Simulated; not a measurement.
Molecular dynamics of MgMo2P2O10

The input (input.yaml):

```yaml
accuracy: low
crystal:
  lattice:
    - [-2.4437007876, 2.7323144265, 6.2161426095]
    - [2.5881304173, -2.6700308644, 6.2161426095]
    - [5.0178722587, 5.402345291, 0.0]
  atoms:
    - { symbol: Mg, position: [0.30422627, 0.27105601, 0.50057402] }
    - { symbol: Mo, position: [-0.00407018, 0.99978769, 0.75611143] }
    - { symbol: Mo, position: [0.01722444, 0.49271524, 0.23523104] }
    - { symbol: P, position: [0.27209808, 0.97508918, 0.13277144] }
    - { symbol: P, position: [0.27092486, 0.52250298, 0.86878219] }
    - { symbol: O, position: [0.26990004, 0.48145223, 0.31765904] }
    - { symbol: O, position: [0.2649754, -0.00154741, 0.68163987] }
    - { symbol: O, position: [0.11039468, -0.02028204, 0.01374479] }
    - { symbol: O, position: [0.06753757, 0.50580277, 0.94219191] }
    - { symbol: O, position: [0.17091983, 0.16651881, 0.26943164] }
    - { symbol: O, position: [0.72485245, 0.17744731, 0.23608882] }
    - { symbol: O, position: [0.36612068, 0.8014746, 0.26464875] }
    - { symbol: O, position: [0.38512559, 0.32542779, 0.7329557] }
    - { symbol: O, position: [0.97589501, 0.45758457, 0.51309491] }
    - { symbol: O, position: [0.4464592, 0.52042244, 0.98099392] }
    - { symbol: Mg, position: [0.75723301, 0.72371392, 0.983715] }
    - { symbol: Mo, position: [0.53030805, 0.49288705, 0.24409617] }
    - { symbol: Mo, position: [0.51168537, 1.00052642, 0.75213322] }
    - { symbol: P, position: [0.77932104, 0.47407856, 0.61717075] }
    - { symbol: P, position: [0.78495853, 0.01586293, 0.37490051] }
    - { symbol: O, position: [0.76957829, 0.98476163, 0.83664872] }
    - { symbol: O, position: [0.76659249, 0.50228185, 0.15282792] }
    - { symbol: O, position: [0.61964935, 0.47358144, 0.50287333] }
    - { symbol: O, position: [0.60805939, 0.01044546, 0.49949236] }
    - { symbol: O, position: [0.69431546, 0.67792248, 0.74183368] }
    - { symbol: O, position: [0.19283778, 0.71069969, 0.75663492] }
    - { symbol: O, position: [0.83275989, 0.31579223, 0.76411859] }
    - { symbol: O, position: [0.86351838, 0.81152775, 0.24770173] }
    - { symbol: O, position: [0.47012908, 0.96676991, 0.0186798] }
    - { symbol: O, position: [0.9623414, 0.98983814, 0.49864995] }
basis:
  ecutwfc: 420.0
kpoints:
  mp_grid: { grid: [2, 2, 2] }
hamiltonian:
  xc: pbe
scf:
  occupations: { method: fermi_dirac, width: 0.05 }
  lower_state_search: "off"
md:
  timestep: 1.5
  n_steps: 240
  ensemble: nvt_langevin
  temperature: 1120.0
  initial_velocities: maxwell_boltzmann
  seed: 279612
  friction: 0.005
```

Run as:

```bash
$ dft run input.yaml --threads 2 --pin off --max-ram 5120MiB --backend cpu --events-out ev --progress --plain --runs-dir out
```

It goes on from the last frame of an earlier run, with new velocities.

Output, in part (step lines):

```
md step     0: t =     0.00 fs  T =  1082.7 K  F+E_penalty+E_count = -38051.30301877 eV  E_kin = 4.198365 eV  (13 SCF iters)
md step     1: t =     1.50 fs  T =  1045.8 K  F+E_penalty+E_count = -38051.13437812 eV  E_kin = 4.055403 eV  (12 SCF iters)
md step     2: t =     3.00 fs  T =   993.4 K  F+E_penalty+E_count = -38050.84825897 eV  E_kin = 3.852123 eV  (12 SCF iters)
md step     3: t =     4.50 fs  T =   890.1 K  F+E_penalty+E_count = -38050.54117271 eV  E_kin = 3.451631 eV  (11 SCF iters)
md step     4: t =     6.00 fs  T =   829.4 K  F+E_penalty+E_count = -38050.30381367 eV  E_kin = 3.216373 eV  (11 SCF iters)
md step     5: t =     7.50 fs  T =   813.2 K  F+E_penalty+E_count = -38050.18100227 eV  E_kin = 3.153522 eV  (7 SCF iters)
md step     6: t =     9.00 fs  T =   822.6 K  F+E_penalty+E_count = -38050.18129469 eV  E_kin = 3.190057 eV  (9 SCF iters)
md step     7: t =    10.50 fs  T =   854.5 K  F+E_penalty+E_count = -38050.26874292 eV  E_kin = 3.313546 eV  (8 SCF iters)
[... lines left out ...]
md step   240: t =   360.00 fs  T =  1122.7 K  F+E_penalty+E_count = -38049.65886867 eV  E_kin = 4.353592 eV  (14 SCF iters)
```

The steps, from the saved trajectory:

| time (fs) | T (K) | potential energy less start (eV) |
| --- | --- | --- |
| 0 | 1083 | 0.000 |
| 12 | 871 | 0.936 |
| 24 | 718 | 1.329 |
| 36 | 942 | 0.198 |
| 48 | 929 | 0.163 |
| 60 | 796 | 1.149 |
| 72 | 751 | 1.311 |
| 84 | 1073 | 0.047 |
| 96 | 846 | 0.772 |
| 108 | 935 | 0.725 |
| 120 | 948 | 0.558 |
| 132 | 881 | 0.615 |
| 144 | 703 | 0.921 |
| 156 | 794 | 0.668 |
| 168 | 794 | 0.637 |
| 180 | 719 | 0.706 |
| 192 | 913 | 0.104 |
| 204 | 882 | 0.195 |
| 216 | 969 | 0.537 |
| 228 | 1131 | 0.490 |
| 240 | 1129 | 0.765 |
| 252 | 959 | 1.558 |
| 264 | 935 | 1.415 |
| 276 | 1061 | 1.129 |
| 288 | 960 | 1.174 |
| 300 | 1197 | 0.908 |
| 312 | 1158 | 1.143 |
| 324 | 1410 | 0.253 |
| 336 | 836 | 2.575 |
| 348 | 1036 | 1.943 |
| 360 | 1123 | 1.644 |

All steps were run. A run of 0.36 ps of so small a system gives no equilibrium averages. Limits of this set-up: coarse k mesh, low accuracy level.

Mean squared displacements from the first frame to the last, about the centre of mass: Mg 0.19 Å², Mo 0.03 Å², P 0.07 Å², O 0.21 Å².

Last frame:

```xyz
30
Lattice="-2.4437 2.7323 6.2161 2.5881 -2.6700 6.2161 5.0179 5.4023 0.0000" Properties=species:S:1:pos:R:3
Mg 2.637 3.026 2.993
Mo 6.720 1.669 6.269
Mo 2.716 0.180 3.039
P 2.684 -0.987 7.586
P 5.176 4.410 4.500
O 2.618 1.374 4.490
O 3.167 4.432 1.579
O 0.449 0.309 0.558
O 6.134 4.378 3.268
O 1.363 1.756 2.363
O 0.470 3.108 5.390
O 2.843 0.240 6.776
O 3.709 4.348 4.289
O 1.603 4.451 8.689
O 5.151 5.841 5.109
Mg 5.030 5.612 9.437
Mo 1.596 1.579 6.105
Mo 5.253 3.007 9.332
P 2.780 4.145 7.647
P 0.053 4.473 4.682
O 5.210 4.199 10.764
O 0.560 1.776 7.751
O 2.755 2.780 7.047
O 0.890 4.450 3.223
O 4.055 4.206 8.329
O 5.687 3.394 5.577
O 2.688 5.297 6.599
O 1.188 1.532 10.556
O 1.569 -0.975 8.664
O 2.793 3.129 11.625
```

Run time: 27 min on 2 threads of Intel(R) Xeon(R) Platinum 8488C (Sapphire Rapids) (shared host), peak memory 1.2 GiB.
